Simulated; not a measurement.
# SnBr₂Cl₂: single points with varied inputs, part 2 of 2

Gaussian basis; the settings change from run to run. The steps go on from the part before.

### 7 B3LYP5/def2-TZVP

Contents of in.yaml:

```yaml
crystal:
  periodic: [false, false, false]
  atoms:
    - {symbol: Cl, position_ang: [-0.760184, -0.220761, 2.153365]}
    - {symbol: Sn, position_ang: [0.017057, -0.023938, 0.003989]}
    - {symbol: Cl, position_ang: [1.916835, -1.294647, -0.193018]}
    - {symbol: Br, position_ang: [-1.673883, -0.844917, -1.549421]}
    - {symbol: Br, position_ang: [0.550175, 2.310663, -0.456215]}
basis:
  gaussian: {orbitals: def2-TZVP}
hamiltonian: {xc: {name: B3LYP5}}
output: {forces: true}
```

Command:

```sh
> dft run in.yaml --threads 4 --pin off --events-out ev --progress --plain --max-ram 11315MiB
```

The log of the run:

```text
Functional definition: B3LYP5
  name "B3LYP5"
  cite "Stephens, Devlin, Chabalowski & Frisch, J. Phys. Chem. 98, 11623 (1994) doi:10.1021/j100096a001"
  cite "Becke, Phys. Rev. A 38, 3098 (1988) doi:10.1103/PhysRevA.38.3098"
  cite "Lee, Yang & Parr, Phys. Rev. B 37, 785 (1988) doi:10.1103/PhysRevB.37.785"
  cite "Vosko, Wilk & Nusair, Can. J. Phys. 58, 1200 (1980) doi:10.1139/p80-159"
  parameter a0 = 0.2
  parameter ax = 0.72
  parameter ac = 0.81
  exchange = (1 - a0 - ax)*slater_x + ax*b88_x + a0*exact_x
  correlation = (1 - ac)*vwn5_c + ac*lyp_c
1784 factors; their error is unknown
mean field evaluation 1: about -170963.9588 eV, gradient 2.5e1 eV
mean field evaluation 2: about -170962.8170 eV, gradient 3.4e1 eV
mean field evaluation 4: about -170965.2943 eV, gradient 1.3e0 eV
mean field evaluation 8: about -170965.3082 eV, gradient 1.4e-2 eV
mean field evaluation 16: about -170966.1113 eV, gradient 6.0e-5 eV
mean field -170966.11129881 eV, -6282.8887052390 hartree, gradient 6.0e-5 eV, S^2 0.000000; 0 other end points of the search recorded, 0 dependent functions left out
the calculation of the forces begins
reference -170966.11158216 eV, -6282.8887156518 hartree; 63, 63 occupied and 157, 157 virtual orbitals, 1784 factors
Total energy: -170966.11158216 eV, -6282.8887156518 hartree
Atom 0 at    -0.760184    -0.220761     2.153365 Å, force    -0.150028    -0.040592     0.422393 eV/Å
Atom 1 at     0.017057    -0.023938     0.003989 Å, force    -0.020659     0.026990    -0.035895 eV/Å
Atom 2 at     1.916835    -1.294647    -0.193018 Å, force     0.372395    -0.250142    -0.035582 eV/Å
Atom 3 at    -1.673883    -0.844917    -1.549421 Å, force    -0.297676    -0.147393    -0.272203 eV/Å
Atom 4 at     0.550175     2.310663    -0.456215 Å, force     0.095967     0.411137    -0.078713 eV/Å
Dipole moment:    -0.047953     0.062699    -0.083426 e Å
```

Run time: 2.4 s. Hardware: 4 threads of AMD EPYC 9R45, shared host; peak memory 0.97 GiB.

Largest force 0.450 eV/Å, dipole 0.55 D.

### 8 B97M-V/def2-TZVPP

Set apart from the defaults: unrestricted orbitals.

in.yaml: that of step 7 with these lines changed.

```diff
@@ -9,4 +9,5 @@
 basis:
-  gaussian: {orbitals: def2-TZVP}
-hamiltonian: {xc: {name: B3LYP5}}
+  gaussian: {orbitals: def2-TZVPP}
+magnetization: {spin_polarized: true, initial_magnetization: 0}
+hamiltonian: {xc: {name: B97M-V}}
 output: {forces: true}
```

The command is unchanged.

The log of the run:

```text
Functional definition: B97M-V
  name "B97M-V"
  cite "Mardirossian & Head-Gordon, J. Chem. Phys. 142, 074111 (2015) doi:10.1063/1.4907719"
  cite "Becke, J. Chem. Phys. 107, 8554 (1997) doi:10.1063/1.475007"
  cite "Vydrov & Van Voorhis, J. Chem. Phys. 133, 244103 (2010) doi:10.1063/1.3521275"
  # Of w^i u^j: cxij and so on, Table III.
  parameter cx00 = 1.000
  parameter cx01 = 1.308
  parameter cx02 = 1.901
  parameter cx10 = 0.416
  parameter cx11 = 3.070
  parameter css00 = 1.000
  parameter css02 = -1.855
  parameter css10 = -5.668
  parameter css32 = -20.497
  parameter css42 = -20.364
  parameter cos00 = 1.000
  parameter cos01 = 1.573
  parameter cos03 = -6.298
  parameter cos10 = 2.535
  parameter cos32 = -6.427
  parameter b = 6.0
  parameter c = 0.01
  gx(w, u) = cx00 + cx01*u + cx02*u^2 + (cx10 + cx11*u)*w
  gss(w, u) = css00 + css02*u^2 + css10*w + (css32*w^3 + css42*w^4)*u^2
  gos(w, u) = cos00 + cos01*u + cos03*u^3 + cos10*w + cos32*w^3*u^2
  exchange = spin_sum(e_x_unif_s*gx(b97_w, b97_u_x))
  correlation = spin_sum(e_c_pw_mod_same_spin*gss(b97_w, b97_u_same))
      + integral(e_c_pw_mod_opposite_spin*gos(b97_w_opposite, b97_u_opposite)) + vv10(b, c)
1728 factors; their error is unknown
mean field evaluation 1: about -170942.5190 eV, gradient 1.7e1 eV
mean field evaluation 2: about -170940.9690 eV, gradient 2.6e1 eV
mean field evaluation 4: about -170943.9842 eV, gradient 1.1e0 eV
mean field evaluation 8: about -170943.9915 eV, gradient 1.3e-2 eV
mean field evaluation 16: about -170943.9297 eV, gradient 1.5e-5 eV
mean field -170943.92972300 eV, -6282.0735473631 hartree, gradient 1.5e-5 eV, S^2 0.000000; 0 other end points of the search recorded, 0 dependent functions left out
the calculation of the forces begins
reference -170943.92978265 eV, -6282.0735495553 hartree; 63, 63 occupied and 167, 167 virtual orbitals, 1728 factors
Total energy: -170943.92978265 eV, -6282.0735495553 hartree
Atom 0 at    -0.760184    -0.220761     2.153365 Å, force    -0.029275    -0.009728     0.087640 eV/Å
Atom 1 at     0.017057    -0.023938     0.003989 Å, force    -0.004876     0.006354    -0.008433 eV/Å
Atom 2 at     1.916835    -1.294647    -0.193018 Å, force     0.076615    -0.052186    -0.005246 eV/Å
Atom 3 at    -1.673883    -0.844917    -1.549421 Å, force    -0.064534    -0.033667    -0.058266 eV/Å
Atom 4 at     0.550175     2.310663    -0.456215 Å, force     0.022071     0.089226    -0.015696 eV/Å
Dipole moment:    -0.048577     0.063514    -0.084512 e Å
```

Run time: 6.5 s. Hardware: 4 threads of AMD EPYC 9R45, shared host; peak memory 0.7 GiB.

Largest force 0.093 eV/Å, dipole 0.56 D, ⟨S²⟩ 0.000.

### 9 B2GP-PLYP/def2-TZVPP

Options: atoms shaken by 0.03 Å.

Contents of in.yaml:

```yaml
crystal:
  periodic: [false, false, false]
  atoms:
    - {symbol: Cl, position_ang: [-0.739931, -0.188920, 2.165466]}
    - {symbol: Sn, position_ang: [0.036677, -0.033805, 0.008023]}
    - {symbol: Cl, position_ang: [1.867356, -1.293272, -0.194007]}
    - {symbol: Br, position_ang: [-1.695493, -0.818061, -1.533395]}
    - {symbol: Br, position_ang: [0.560617, 2.321223, -0.500177]}
basis:
  gaussian: {orbitals: def2-TZVPP}
hamiltonian: {xc: {name: B2GP-PLYP}}
output: {forces: true}
```

The command is unchanged.

The log of the run:

```text
Functional definition: B2GP-PLYP
  name "B2GP-PLYP"
  cite "Karton, Tarnopolsky, Lamère, Schatz & Martin, J. Phys. Chem. A 112, 12868 (2008) doi:10.1021/jp801805p"
  cite "Becke, Phys. Rev. A 38, 3098 (1988) doi:10.1103/PhysRevA.38.3098"
  cite "Lee, Yang & Parr, Phys. Rev. B 37, 785 (1988) doi:10.1103/PhysRevB.37.785"
  parameter a = 0.65
  parameter c = 0.36
  exchange = (1 - a)*b88_x + a*exact_x
  correlation = (1 - c)*lyp_c + c*(mp2_os + mp2_ss)
1622 factors; integrals over basis functions are off by at most 8.7e-4 eV
mean field evaluation 1: about -170915.1866 eV, gradient 2.3e1 eV
mean field evaluation 2: about -170915.3489 eV, gradient 2.3e1 eV
mean field evaluation 4: about -170916.7966 eV, gradient 1.7e0 eV
mean field evaluation 8: about -170916.8098 eV, gradient 2.1e-1 eV
mean field evaluation 16: about -170916.8099 eV, gradient 3.9e-5 eV
mean field -170916.80990778 eV, -6281.0769125361 hartree, gradient 3.1e-6 eV, S^2 0.000000; 0 other end points of the search recorded, 0 dependent functions left out
32 core orbitals not correlated: weight in the atoms' cores, before any rotation towards them, 1.000 or more for the frozen orbitals, at most 0.000 for the correlated occupied ones
reference -170916.81004535 eV, -6281.0769175919 hartree; 31, 31 occupied and 167, 167 virtual orbitals, 1622 factors
second order -38.06435615 eV of doubles, -0.00000000 eV of singles
the calculation of the forces begins
Total energy: -170930.51321357 eV, -6281.5804997354 hartree
Atom 0 at    -0.739931    -0.188920     2.165466 Å, force     0.023430     0.002974    -0.041907 eV/Å
Atom 1 at     0.036677    -0.033805     0.008023 Å, force    -0.969597     0.919811    -0.029506 eV/Å
Atom 2 at     1.867356    -1.293272    -0.194007 Å, force     0.917287    -0.622162    -0.094006 eV/Å
Atom 3 at    -1.695493    -0.818061    -1.533395 Å, force     0.077769     0.016070     0.078418 eV/Å
Atom 4 at     0.560617     2.321223    -0.500177 Å, force    -0.048889    -0.316694     0.087000 eV/Å
Dipole moment:     0.020968    -0.006887    -0.072201 e Å
```

Wall time 7 s (4 threads of AMD EPYC 9R45, shared host); peak memory 0.91 GiB.

Largest force 1.337 eV/Å, dipole 0.36 D.

### 10 B3LYP5/def2-mTZVPP

Set apart from the defaults: a point charge of 0.50 e beside it, the search for lower states set to full.

Contents of in.yaml:

```yaml
crystal:
  periodic: [false, false, false]
  atoms:
    - {symbol: Cl, position_ang: [-0.760184, -0.220761, 2.153365]}
    - {symbol: Sn, position_ang: [0.017057, -0.023938, 0.003989]}
    - {symbol: Cl, position_ang: [1.916835, -1.294647, -0.193018]}
    - {symbol: Br, position_ang: [-1.673883, -0.844917, -1.549421]}
    - {symbol: Br, position_ang: [0.550175, 2.310663, -0.456215]}
basis:
  gaussian: {orbitals: def2-mTZVPP, point_charges: [{charge: 0.50, position_ang: [4.943, -0.185, -0.764]}]}
hamiltonian: {xc: {name: B3LYP5}}
scf: {lower_state_search: full}
output: {forces: true}
```

The command is unchanged.

The log of the run:

```text
Functional definition: B3LYP5
  name "B3LYP5"
  cite "Stephens, Devlin, Chabalowski & Frisch, J. Phys. Chem. 98, 11623 (1994) doi:10.1021/j100096a001"
  cite "Becke, Phys. Rev. A 38, 3098 (1988) doi:10.1103/PhysRevA.38.3098"
  cite "Lee, Yang & Parr, Phys. Rev. B 37, 785 (1988) doi:10.1103/PhysRevB.37.785"
  cite "Vosko, Wilk & Nusair, Can. J. Phys. 58, 1200 (1980) doi:10.1139/p80-159"
  parameter a0 = 0.2
  parameter ax = 0.72
  parameter ac = 0.81
  exchange = (1 - a0 - ax)*slater_x + ax*b88_x + a0*exact_x
  correlation = (1 - ac)*vwn5_c + ac*lyp_c
1550 factors; integrals over basis functions are off by at most 2.1e-4 eV
mean field evaluation 1: about -170964.1576 eV, gradient 2.5e1 eV
mean field evaluation 2: about -170964.1812 eV, gradient 2.5e1 eV
mean field evaluation 4: about -170965.6004 eV, gradient 4.3e0 eV
mean field evaluation 8: about -170965.6461 eV, gradient 1.3e-1 eV
mean field evaluation 16: about -170965.6461 eV, gradient 1.9e-5 eV
mean field -170965.64608331 eV, -6282.8716088847 hartree, gradient 1.9e-5 eV, S^2 0.000000; 0 other end points of the search recorded, 0 dependent functions left out
the calculation of the forces begins
reference -170965.64636457 eV, -6282.8716192206 hartree; 63, 63 occupied and 99, 99 virtual orbitals, 1550 factors
Total energy: -170965.64636457 eV, -6282.8716192206 hartree
Atom 0 at    -0.760184    -0.220761     2.153365 Å, force    -0.127468    -0.072941     0.545078 eV/Å
Atom 1 at     0.017057    -0.023938     0.003989 Å, force    -0.662325     0.276193    -0.021955 eV/Å
Atom 2 at     1.916835    -1.294647    -0.193018 Å, force     0.947028    -0.534859    -0.100590 eV/Å
Atom 3 at    -1.673883    -0.844917    -1.549421 Å, force    -0.280580    -0.187617    -0.321014 eV/Å
Atom 4 at     0.550175     2.310663    -0.456215 Å, force     0.207868     0.538276    -0.117595 eV/Å
Dipole moment:    -0.342805     0.096585    -0.056718 e Å
```

Wall time 1.6 s (4 threads of AMD EPYC 9R45, shared host); peak memory 0.58 GiB.

Largest force 1.092 eV/Å, dipole 1.73 D.

### 11 All runs side by side

```
               level  charge  multiplicity               geometry  functions  energy (eV)   time
   wB97X-V/def2-SVPD       0             1                relaxed        168  -170932.925   17 s
PBE0-DH/ANO-RCC-VTZP       0             1                relaxed        222  -334995.669    8 s
r2SCAN0/x2c-TZVPPall       0             1                 scaled        240  -335038.502  3.5 s
     wB97/def2-TZVPD       0             1                 shaken        262  -170984.524  4.2 s
   PBE0-DH/def2-SVPD       0             1                relaxed        168  -170917.098  4.7 s
    B3LYP5/def2-TZVP       0             1                relaxed        220  -170966.112  2.4 s
   B97M-V/def2-TZVPP       0             1                relaxed        230  -170943.930  6.5 s
B2GP-PLYP/def2-TZVPP       0             1                 shaken        230  -170930.513    7 s
  B3LYP5/def2-mTZVPP       0             1  relaxed, point charge        162  -170965.646  1.6 s
```

### 12 What came out

This closing draws on all 2 parts.

| quantity | value |
| --- | --- |
| runs | 9 |
| quickest | B3LYP5/def2-mTZVPP, 1.6 s |
| slowest | wB97X-V/def2-SVPD, 17 s |
| spread of total energies, same state and geometry | 164078.6 eV |
| dipole, same state and geometry | 0.55 to 0.65 D |

In words: wB97X-V/def2-SVPD took 10 times as long as B3LYP5/def2-mTZVPP. The jobs differ in tasks and options as well as level. Total energies at one charge and spin differ by 164079 eV between levels, so only differences within one level mean anything. Some of these runs are scalar-relativistic and others not, which shifts the totals of all-electron atoms past neon by eV; core potentials, where a basis has them, take the core out of the total altogether. At the PBE0-D4/def2-TZVP geometry and in the same state, runs without warnings or point charges leave forces up to 0.45 eV/Å (B3LYP5/def2-TZVP), against 1.9 eV/Å where the atoms were moved. At that geometry and state the dipole changes by 18 % between the lowest and highest value.
